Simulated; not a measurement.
# GaSb: biaxial against axial strain, part 2 of 3

Aim: for GaSb, strain the cell in the xy plane and along z independently.

DFT PBE, scalar-relativistic, plane waves, PAW. The steps go on from the part before.

## (17) Point p = 0.000, q = -0.025

The COD entry's cell or inner coordinates are ideal or old and differ from later refinements, so a difference from it is no clean test against experiment.

input.yaml reads:

```yaml
crystal:
  lattice:
    - [0.0, 3.059, 2.982525]
    - [3.059, 0.0, 2.982525]
    - [3.059, 3.059, 0.0]
  atoms:
    - { symbol: Ga, position: [0.0, 0.0, 0.0] }
    - { symbol: Sb, position: [0.75, 0.75, 0.75] }
basis:
  ecutwfc: 420
kpoints:
  mp_grid: { grid: [14, 14, 14] }
hamiltonian:
  xc: pbe
scf:
  occupations: { method: gaussian, width: 0.15 }
output:
  forces: true
  stress: true
  eigenvalues: true
  write_density: true
  write_potential: true
  elf: true
  volumetric_format: npy
```

Started as:

```
> dft run input.yaml --threads 1 --pin off --max-ram 2560MiB --backend cpu --events-out ev --progress --plain --runs-dir out
```

What it wrote, shortened:

```text
[...]
SCF converged after 8 iterations
Free energy (F): -10267.791210 eV
[...]
E sigma→0 (E₀):  -10267.791155 eV
Entropy (-TS):   -0.000109 eV (-0.055 meV/atom)
Fermi energy:    8.226232 eV
[...]
--- Forces (eV/Å), atoms counted from 1 ---
  atom   1  Ga     0.00000000     0.00000000     0.00000000
  atom   2  Sb    -0.00000000     0.00000000    -0.00000000
[...]
--- Stress (GPa, compression-positive) ---
        3.466052      -0.000000      -0.000000
       -0.000000       3.466052      -0.000000
       -0.000000      -0.000000       4.497579
  P = ⅓ Tr σ = 3.8099 GPa (38.099 kbar)
--- Band table (eV; the first three rows and the last of 244) ---
  k-point 0: bands = ["-20.7627", "-20.7616", "-20.7616", "-20.7413", "-20.7397", "-7.0063", "-7.0063", "-7.0028", "-6.9533", "-6.9504", "-3.6134", "7.9929", "7.9929", "8.1378", "8.2527", "10.7771", "10.8516", "10.8516"]
[...]
```

It took 8.7 s on 1 thread of AMD EPYC 9R45 (Zen 5), shared host; peak memory 0.55 GiB.

The maps below are laid out on this run's own conventional cell (a, b, c = 4.326, 4.326, 5.965 Å).

Density in a lattice plane of the grid's cell (edges 4.33 and 5.97 Å, at 0.000 of the third edge), which holds Ga and Sb.

Ten even steps from ' ' (0.01 e/Å³) to '@' (52.28 e/Å³):
```
==::                              ::
                                    
                                    
                                    
                                    
                                    
                                    
                                    
                                    
                                    
                                    
                                    
                                    
                ..::..              
              ..::==::..            
                ..::..              
                                    
                                    
==::                              ::
@@++..                          ..++
```
Columns run along the first of these edges and rows up along the second, over one cell in 18 and 20 even steps from the bottom left corner. Atoms in the plane (fractional): Ga at (0.00, 0.00), Sb at (0.50, 0.25).

ELF in the same plane.

Ten even steps from '0' (0.00) to '9' (0.69):
```
002334544444543320
223333221112233332
333332100000123333
444321000000012344
433210000000001233
221100000000000112
000000000000000000
000000001110000000
000001233433210000
000013466766431000
000135666666653100
001356655455665310
013565542124556531
225765410001456752
446875300000357864
457986410001468975
345798532123589754
223589865456898532
001358987678985310
701346777777764310
```
Columns run along the first of these edges and rows up along the second, over one cell in 18 and 20 even steps from the bottom left corner. Atoms in the plane (fractional): Ga at (0.00, 0.00), Sb at (0.50, 0.25).

Both are smooth fields of the valence electrons: close to the nuclei they are not physical.

The highest ELF values outside the cores: 0.70 on the Ga–Sb line, 1.3 Å from Ga.

## (18) p = 0.000, q = 0.025

input.yaml: that of step 17 with these lines changed.

```diff
@@ -2,4 +2,4 @@
   lattice:
-    - [0.0, 3.059, 2.982525]
-    - [3.059, 0.0, 2.982525]
+    - [0.0, 3.059, 3.135475]
+    - [3.059, 0.0, 3.135475]
     - [3.059, 3.059, 0.0]
@@ -20,5 +20 @@
   eigenvalues: true
-  write_density: true
-  write_potential: true
-  elf: true
-  volumetric_format: npy
```

Started as:

```
> dft run input.yaml --threads 1 --pin off --max-ram 2560MiB --backend cpu --events-out ev --progress --plain --runs-dir out
```

What it wrote, shortened:

```text
[...]
SCF converged after 6 iterations
Free energy (F): -10267.833260 eV
[...]
E sigma→0 (E₀):  -10267.833157 eV
Entropy (-TS):   -0.000206 eV (-0.103 meV/atom)
Fermi energy:    7.527215 eV
[...]
--- Forces (eV/Å), atoms counted from 1 ---
  atom   1  Ga    -0.00000000     0.00000000    -0.00000000
  atom   2  Sb     0.00000000    -0.00000000     0.00000000
[...]
--- Stress (GPa, compression-positive) ---
        1.391526      -0.000000      -0.000000
       -0.000000       1.391526       0.000000
       -0.000000       0.000000       0.302387
  P = ⅓ Tr σ = 1.0285 GPa (10.285 kbar)
--- Band table (eV; the first three rows and the last of 244) ---
  k-point 0: bands = ["-21.3349", "-21.3349", "-21.3342", "-21.3179", "-21.3167", "-7.5638", "-7.5603", "-7.5603", "-7.5175", "-7.5143", "-3.9171", "7.2462", "7.2930", "7.4383", "7.4383", "10.1638", "10.1638", "10.2363"]
[...]
```

Run time: 6.3 s. Hardware: 1 thread of AMD EPYC 9R45 (Zen 5), shared host; peak memory 0.57 GiB.

## (19) At p = 0.025, q = -0.050

input.yaml: that of step 18 with these lines changed.

```diff
@@ -2,5 +2,5 @@
   lattice:
-    - [0.0, 3.059, 3.135475]
-    - [3.059, 0.0, 3.135475]
-    - [3.059, 3.059, 0.0]
+    - [0.0, 3.135475, 2.90605]
+    - [3.135475, 0.0, 2.90605]
+    - [3.135475, 3.135475, 0.0]
   atoms:
```

Started as:

```
> dft run input.yaml --threads 1 --pin off --max-ram 2560MiB --backend cpu --events-out ev --progress --plain --runs-dir out
```

What it wrote, shortened:

```text
[...]
SCF converged after 6 iterations
Free energy (F): -10267.793654 eV
[...]
E sigma→0 (E₀):  -10267.793509 eV
Entropy (-TS):   -0.000290 eV (-0.145 meV/atom)
Fermi energy:    7.929080 eV
[...]
--- Forces (eV/Å), atoms counted from 1 ---
  atom   1  Ga    -0.00000000     0.00000000     0.00000000
  atom   2  Sb     0.00000000     0.00000000     0.00000000
[...]
--- Stress (GPa, compression-positive) ---
        1.459037      -0.000000       0.000000
        0.000000       1.459037       0.000000
        0.000000       0.000000       4.207358
  P = ⅓ Tr σ = 2.3751 GPa (23.751 kbar)
--- Band table (eV; the first three rows and the last of 244) ---
  k-point 0: bands = ["-21.0317", "-21.0289", "-21.0289", "-21.0125", "-21.0089", "-7.2719", "-7.2719", "-7.2611", "-7.2252", "-7.2146", "-3.7475", "7.5979", "7.5979", "7.7416", "7.9917", "10.4059", "10.6272", "10.6272"]
[...]
```

Wall time 5.8 s (1 thread of AMD EPYC 9R45 (Zen 5), shared host); peak memory 0.57 GiB.

## (20) At p = 0.025, q = 0.000

input.yaml: that of step 19 with these lines changed.

```diff
@@ -2,4 +2,4 @@
   lattice:
-    - [0.0, 3.135475, 2.90605]
-    - [3.135475, 0.0, 2.90605]
+    - [0.0, 3.135475, 3.059]
+    - [3.135475, 0.0, 3.059]
     - [3.135475, 3.135475, 0.0]
```

Started as:

```
> dft run input.yaml --threads 1 --pin off --max-ram 2560MiB --backend cpu --events-out ev --progress --plain --runs-dir out
```

What it wrote, shortened:

```text
[...]
SCF converged after 6 iterations
Free energy (F): -10267.837451 eV
[...]
E sigma→0 (E₀):  -10267.837317 eV
Entropy (-TS):   -0.000267 eV (-0.134 meV/atom)
Fermi energy:    7.207453 eV
[...]
--- Forces (eV/Å), atoms counted from 1 ---
  atom   1  Ga    -0.00000000    -0.00000000     0.00000000
  atom   2  Sb     0.00000000     0.00000000     0.00000000
[...]
--- Stress (GPa, compression-positive) ---
       -0.455168       0.000000       0.000000
        0.000000      -0.455168       0.000000
       -0.000000       0.000000       0.525706
  P = ⅓ Tr σ = -0.1282 GPa (-1.282 kbar)
--- Band table (eV; the first three rows and the last of 244) ---
  k-point 0: bands = ["-21.6099", "-21.6093", "-21.6093", "-21.5944", "-21.5935", "-7.8308", "-7.8308", "-7.8271", "-7.7893", "-7.7856", "-4.0626", "6.7680", "7.0370", "7.0370", "7.1691", "9.8357", "9.9076", "9.9076"]
[...]
```

Run time: 5.9 s. Hardware: 1 thread of AMD EPYC 9R45 (Zen 5), shared host; peak memory 0.58 GiB.

## (21) p = 0.025, q = 0.050

input.yaml: that of step 20 with these lines changed.

```diff
@@ -2,4 +2,4 @@
   lattice:
-    - [0.0, 3.135475, 3.059]
-    - [3.135475, 0.0, 3.059]
+    - [0.0, 3.135475, 3.21195]
+    - [3.135475, 0.0, 3.21195]
     - [3.135475, 3.135475, 0.0]
@@ -20 +20,5 @@
   eigenvalues: true
+  write_density: true
+  write_potential: true
+  elf: true
+  volumetric_format: npy
```

Started as:

```
> dft run input.yaml --threads 1 --pin off --max-ram 2560MiB --backend cpu --events-out ev --progress --plain --runs-dir out
```

What it wrote, shortened:

```text
Warning: RAYON_NUM_THREADS=1 ignored (pool sized by the plan → 1); use --threads N
[...]
[... 4 set-up lines as earlier in the session ...]
[...]
Crystal: 2 atoms, lattice volume = 63.155 Å³
[...]
  atom   2  Sb     0.00000000     0.00000000     0.00000000
[...]
--- Stress (GPa, compression-positive) ---
       -1.702378      -0.000000      -0.000000
        0.000000      -1.702378       0.000000
        0.000000       0.000000      -2.704944
  P = ⅓ Tr σ = -2.0366 GPa (-20.366 kbar)
--- Band table (eV; the first three rows and the last of 244) ---
  k-point 0: bands = ["-22.1371", "-22.1371", "-22.1368", "-22.1248", "-22.1243", "-8.3475", "-8.3439", "-8.3439", "-8.3111", "-8.3074", "-4.3420", "5.8575", "6.4070", "6.5390", "6.5390", "9.2796", "9.2796", "9.3494"]
[...]
```

Run time: 10 s. Hardware: 1 thread of AMD EPYC 9R45 (Zen 5), shared host; peak memory 0.58 GiB.

Axes a, b and c in the maps are those of this run's conventional cell (a, b, c = 4.434, 4.434, 6.424 Å).

Density in a lattice plane of the grid's cell (edges 4.43 and 6.42 Å, at 0.000 of the third edge), which holds Ga and Sb.

Ten even steps from '0' (0.01 e/Å³) to '9' (52.31 e/Å³):
```
3100000000000001
0000000000000000
0000000000000000
0000000121000000
0000000242000000
0000000121000000
0000000000000000
0000000000000000
0000000000000000
0000000000000000
0000000000000000
0000000000000000
0000000000000000
0000000000000000
0000000000000000
0000000000000000
0000000000000000
0000000000000000
3100000000000001
9400000000000004
```
Columns run along the first of these edges and rows up along the second, over one cell in 16 and 20 even steps from the bottom left corner. Atoms in the plane (fractional): Ga at (0.00, 0.00), Sb at (0.50, 0.75).

ELF in the same plane.

Values, 12 rows by 8 columns:
```
0.11 0.26 0.60 0.55 0.40 0.55 0.60 0.26
0.29 0.48 0.62 0.28 0.09 0.28 0.62 0.48
0.24 0.48 0.46 0.11 0.00 0.11 0.46 0.48
0.06 0.28 0.45 0.29 0.09 0.29 0.45 0.28
0.02 0.11 0.42 0.46 0.40 0.45 0.42 0.11
0.01 0.02 0.13 0.34 0.44 0.34 0.13 0.02
0.02 0.02 0.02 0.06 0.09 0.06 0.02 0.02
0.06 0.05 0.02 0.01 0.01 0.01 0.02 0.05
0.24 0.18 0.07 0.02 0.01 0.02 0.07 0.18
0.29 0.30 0.20 0.05 0.01 0.05 0.20 0.30
0.11 0.25 0.28 0.16 0.09 0.16 0.28 0.25
0.51 0.13 0.35 0.48 0.43 0.48 0.35 0.13
```
Columns run along the first of these edges and rows up along the second, over one cell in 8 and 12 even steps from the bottom left corner. Atoms in the plane (fractional): Ga at (0.00, 0.00), Sb at (0.50, 0.75).

Both are smooth fields of the valence electrons: close to the nuclei they are not physical.

The highest ELF values outside the cores: 0.71 on the Sb–Ga line, 1.4 Å from Sb.

## (22) At p = 0.050, q = -0.025

input.yaml: that of step 21 with these lines changed.

```diff
@@ -2,5 +2,5 @@
   lattice:
-    - [0.0, 3.135475, 3.21195]
-    - [3.135475, 0.0, 3.21195]
-    - [3.135475, 3.135475, 0.0]
+    - [0.0, 3.21195, 2.982525]
+    - [3.21195, 0.0, 2.982525]
+    - [3.21195, 3.21195, 0.0]
   atoms:
```

Started as:

```
> dft run input.yaml --threads 1 --pin off --max-ram 2560MiB --backend cpu --events-out ev --progress --plain --runs-dir out
```

What it wrote:

```text
Warning: RAYON_NUM_THREADS=1 ignored (pool sized by the plan → 1); use --threads N
Engine: dft, x86_64-unknown-linux-gnu
[... 4 set-up lines as earlier in the session ...]
  parameter kappa = 0.804
  parameter beta = 0.06672455060314922
  exchange = pbe_x(kappa = kappa, mu = beta*pi^2/3)
  correlation = pbe_c(beta = beta)
Crystal: 2 atoms, lattice volume = 61.539 Å³
Basis set: ecut = 420 eV, 1209 PW (Γ), exchange–correlation on 60×60×64 points (8 copies of the dense FFT grid, shifted against one another)
Bands: 18, of which v1, the nominal top of the filled ones, is band 14 counted from 1 (13 counted from 0)
Symmetry: 8 space group operations
Space group: I-4m2 (ITA 119), of the structure as read, at distance tolerance 3.9e-5 Å
k-points: 244 of 2744 (time reversal used)
Non-local potential: Ga, projectors of the file, l = 0: 2, l = 1: 2, l = 2: 3, l = 3: 1
Non-local potential: Sb, projectors of the file, l = 0: 2, l = 1: 2, l = 2: 2, l = 3: 2
PAW form: soft (Blöchl's): semilocal exchange-correlation on the pseudo side does not see the compensation charge
PAW one-centre angular grid: Ga, 590 points (default); XC on 64 Gauss nodes
PAW one-centre angular grid: Sb, 590 points (default); XC on 64 Gauss nodes
Initial density: superposition of atomic densities (neutral atoms: chi_scale 0, normalization atom), corrected by the library's trained network
Initial wavefunctions: pseudopotential atomic-orbital guess
Functional: x = pbe(κ = 0.804, μ = 0.2195149727645171), c = pbe(β = 0.06672455060314922)
SCF iter   1: F=—  HF=-10267.810233 eV  |F-HF|=—  |Δ(HF+E_count)|=         —  Δρ=1.24e-3  dr2=1.66e-3  ethr=1.77e-3  ⟨swp⟩=5.3  Hψ=21549  notcnv=0
preconditioner: auto → none  [insulator: Δε(μ)=0.172 eV  Ē_g=14.269 eV  σ=0.150 eV  W_gap=0.58  n_scr=14 (ndim 8)  ℏωp=20.1 eV  f_vac=0.107  D(μ)=0.06/eV (n_scr^D=0)  ε∞_Penn≈3.0]
SCF iter   2: F=—  HF=-10267.808914 eV  |F-HF|=—  |Δ(HF+E_count)|=   1.32e-3  Δρ=5.94e-4  dr2=2.49e-4  ethr=5.94e-6  ⟨swp⟩=2.1  Hψ=8717  notcnv=0
SCF iter   3: F=—  HF=-10267.808925 eV  |F-HF|=—  |Δ(HF+E_count)|=   1.15e-5  Δρ=2.70e-4  dr2=4.02e-5  ethr=8.89e-7  ⟨swp⟩=2.0  Hψ=6590  notcnv=0
SCF iter   4: F=—  HF=-10267.808937 eV  |F-HF|=—  |Δ(HF+E_count)|=   1.13e-5  Δρ=8.20e-5  dr2=2.76e-6  ethr=1.44e-7  ⟨swp⟩=2.0  Hψ=6591  notcnv=0
SCF iter   5: F=—  HF=-10267.808942 eV  |F-HF|=—  |Δ(HF+E_count)|=   5.48e-6  Δρ=4.25e-5  dr2=7.42e-7  ethr=9.86e-9  ⟨swp⟩=2.0  Hψ=7813  notcnv=0
SCF iter   6: F=-10267.808942 eV  HF=-10267.808942 eV  |F-HF|=1.05e-8  |Δ(HF+E_count)|=   2.63e-7  Δρ=1.30e-5  dr2=4.40e-8  ethr=3.57e-10  ⟨swp⟩=7.1  Hψ=30180  notcnv=0
SCF 1 converged in 6 iterations: F = -10267.808942 eV  dr2 = 4.40e-8
SCF converged after 6 iterations
Free energy (F): -10267.808942 eV
Harris-Foulkes:  -10267.808942 eV  (|F-HF|=1.05e-8)
Internal energy: -10267.808338 eV  (E = F + TS)
E sigma→0 (E₀):  -10267.808640 eV
Entropy (-TS):   -0.000604 eV (-0.302 meV/atom)
Fermi energy:    6.938549 eV
--- Per-component energies (eV) ---
  E_band       = -282.251870
  E_kinetic    = 321.338943
  E_local      = -4005.558435  (includes V_loc(G=0)·N_el)
  E_nonlocal   = 786.830842
  E_hartree    = 1837.255250
  E_xc         = -206.532644
  E_vxc        = -152.864368  (∫ρ·V_xc dr)
  E_paw        = -6564.559224  (= ΣΔE_a)
  E_vpaw       = -906.521458  (= ΣTr[D̂ρ^β])
  E_aug_tail   = -0.000120  (compensation charges beyond the density's cutoff)
  E_ewald      = -2436.582951
  E_smearing   = -0.000604  (= −TS)
  E_closure    = -0.000000  (closes the sum)
  Σ components = -10267.808942   (vs F -10267.808942, Δ=0.00e0)
--- Forces (eV/Å), atoms counted from 1 ---
  atom   1  Ga     0.00000000     0.00000000     0.00000000
  atom   2  Sb    -0.00000000    -0.00000000    -0.00000000
  max |Σ_I F_I| component: 6.94e-17 eV/Å
--- Stress (GPa, compression-positive) ---
       -1.983647      -0.000000       0.000000
        0.000000      -1.983647      -0.000000
        0.000000      -0.000000       0.648554
  P = ⅓ Tr σ = -1.1062 GPa (-11.062 kbar)
--- Band table (eV; the first three rows and the last of 244) ---
  k-point 0: bands = ["-21.8582", "-21.8568", "-21.8568", "-21.8444", "-21.8426", "-8.0778", "-8.0778", "-8.0666", "-8.0419", "-8.0297", "-4.1862", "6.3052", "6.6806", "6.6806", "7.0406", "9.4924", "9.7052", "9.7052"]
  k-point 1: bands = ["-21.8582", "-21.8567", "-21.8566", "-21.8443", "-21.8426", "-8.0782", "-8.0773", "-8.0668", "-8.0419", "-8.0297", "-4.1382", "5.5001", "6.5924", "6.8346", "7.3602", "9.5643", "9.8143", "9.8761"]
  k-point 2: bands = ["-21.8581", "-21.8565", "-21.8563", "-21.8442", "-21.8426", "-8.0799", "-8.0759", "-8.0667", "-8.0421", "-8.0297", "-3.9962", "4.4373", "6.3756", "6.6745", "7.5980", "9.8483", "10.0664", "10.4072"]
  k-point 243: bands = ["-21.8607", "-21.8518", "-21.8518", "-21.8443", "-21.8415", "-8.1071", "-8.0575", "-8.0575", "-8.0529", "-8.0256", "-1.8780", "0.5316", "4.2196", "4.2196", "7.4458", "7.9403", "15.0860", "15.0860"]
```

Run time: 9.3 s. Hardware: 1 thread of AMD EPYC 9R45 (Zen 5), shared host; peak memory 0.57 GiB.

The maps below are laid out on this run's own conventional cell (a, b, c = 4.542, 4.542, 5.965 Å).

Density in a lattice plane of the grid's cell (edges 4.54 and 5.97 Å, at 0.000 of the third edge), which holds Ga and Sb.

Values in e/Å³, 12 rows by 10 columns:
```
 6.02  1.44  0.28  0.09  0.05  0.04  0.05  0.09  0.28  1.44
 0.32  0.23  0.11  0.04  0.02  0.01  0.02  0.04  0.11  0.23
 0.10  0.08  0.05  0.02  0.01  0.01  0.01  0.02  0.05  0.08
 0.04  0.03  0.02  0.02  0.01  0.01  0.01  0.02  0.02  0.03
 0.02  0.02  0.02  0.03  0.04  0.04  0.04  0.03  0.02  0.02
 0.01  0.02  0.03  0.06  0.11  0.14  0.11  0.06  0.03  0.02
 0.02  0.03  0.07  0.18  0.40  0.57  0.40  0.18  0.07  0.03
 0.04  0.06  0.15  0.47  2.17  5.61  2.17  0.47  0.15  0.06
 0.10  0.12  0.24  0.78  6.99 21.74  6.99  0.78  0.24  0.12
 0.32  0.29  0.33  0.59  2.18  5.62  2.18  0.59  0.33  0.29
 6.02  1.46  0.42  0.35  0.45  0.57  0.45  0.35  0.42  1.46
52.25  7.31  0.49  0.19  0.14  0.14  0.14  0.19  0.49  7.31
```
Columns run along the first of these edges and rows up along the second, over one cell in 10 and 12 even steps from the bottom left corner. Atoms in the plane (fractional): Ga at (0.00, 0.00), Sb at (0.50, 0.25).

ELF in the same plane.

Ten even steps from '0' (0.00) to '9' (0.70):
```
002334544444543320
223333221112233332
333332100000123333
444321000000012344
333210000000001233
211100000000000111
000000000000000000
000000011111000000
000001234443210000
000013567776531000
000135676667653100
001356655455665310
012566542124566521
224675410001457642
346875310001357864
456996410001469965
335798542124589753
223589865456898532
002358987678985320
701346777777764310
```
Columns run along the first of these edges and rows up along the second, over one cell in 18 and 20 even steps from the bottom left corner. Atoms in the plane (fractional): Ga at (0.00, 0.00), Sb at (0.50, 0.25).

Both are smooth fields of the valence electrons: close to the nuclei they are not physical.

The highest ELF values outside the cores: 0.71 on the Sb–Ga line, 1.4 Å from Sb.

## (23) Point p = 0.050, q = 0.025

input.yaml: that of step 22 with these lines changed.

```diff
@@ -2,4 +2,4 @@
   lattice:
-    - [0.0, 3.21195, 2.982525]
-    - [3.21195, 0.0, 2.982525]
+    - [0.0, 3.21195, 3.135475]
+    - [3.21195, 0.0, 3.135475]
     - [3.21195, 3.21195, 0.0]
@@ -20,5 +20 @@
   eigenvalues: true
-  write_density: true
-  write_potential: true
-  elf: true
-  volumetric_format: npy
```

Started as:

```
> dft run input.yaml --threads 1 --pin off --max-ram 2560MiB --backend cpu --events-out ev --progress --plain --runs-dir out
```

What it wrote, shortened:

```text
Warning: RAYON_NUM_THREADS=1 ignored (pool sized by the plan → 1); use --threads N
[...]
[... 4 set-up lines as earlier in the session ...]
[...]
Crystal: 2 atoms, lattice volume = 64.695 Å³
[...]
  atom   2  Sb    -0.00000000    -0.00000000    -0.00000000
[...]
--- Stress (GPa, compression-positive) ---
       -3.119028      -0.000000       0.000000
       -0.000000      -3.119028      -0.000000
        0.000000      -0.000000      -2.211564
  P = ⅓ Tr σ = -2.8165 GPa (-28.165 kbar)
--- Band table (eV; the first three rows and the last of 244) ---
  k-point 0: bands = ["-22.3899", "-22.3898", "-22.3898", "-22.3789", "-22.3787", "-8.5942", "-8.5942", "-8.5905", "-8.5619", "-8.5578", "-4.4762", "5.4249", "6.1768", "6.1768", "6.2970", "8.9799", "9.0489", "9.0489"]
[...]
```

It took 8.8 s on 1 thread of AMD EPYC 9R45 (Zen 5), shared host; peak memory 0.6 GiB.

## (24) p = -0.025, q = -0.025

input.yaml: that of step 23 with these lines changed.

```diff
@@ -2,5 +2,5 @@
   lattice:
-    - [0.0, 3.21195, 3.135475]
-    - [3.21195, 0.0, 3.135475]
-    - [3.21195, 3.21195, 0.0]
+    - [0.0, 2.982525, 2.982525]
+    - [2.982525, 0.0, 2.982525]
+    - [2.982525, 2.982525, 0.0]
   atoms:
```

Started as:

```
> dft run input.yaml --threads 1 --pin off --max-ram 2560MiB --backend cpu --events-out ev --progress --plain --runs-dir out
```

What it wrote, shortened:

```text
Warning: RAYON_NUM_THREADS=1 ignored (pool sized by the plan → 1); use --threads N
[...]
[... 4 set-up lines as earlier in the session ...]
[...]
Crystal: 2 atoms, lattice volume = 53.062 Å³
[...]
  atom   2  Sb     0.00000000    -0.00000000     0.00000000
[...]
--- Stress (GPa, compression-positive) ---
        7.343805      -0.000000      -0.000000
        0.000000       7.343805       0.000000
       -0.000000       0.000000       7.343805
  P = ⅓ Tr σ = 7.3438 GPa (73.438 kbar)
--- Band table (eV; the first three rows and the last of 104) ---
  k-point 0: bands = ["-20.1602", "-20.1602", "-20.1602", "-20.1337", "-20.1337", "-6.4218", "-6.4218", "-6.4218", "-6.3594", "-6.3594", "-3.2939", "8.7389", "8.7389", "8.7389", "9.3285", "11.5014", "11.5014", "11.5014"]
[...]
```

Wall time 2.5 s (1 thread of AMD EPYC 9R45 (Zen 5), shared host); peak memory 0.43 GiB.

(Continued in part 3 of 3.)
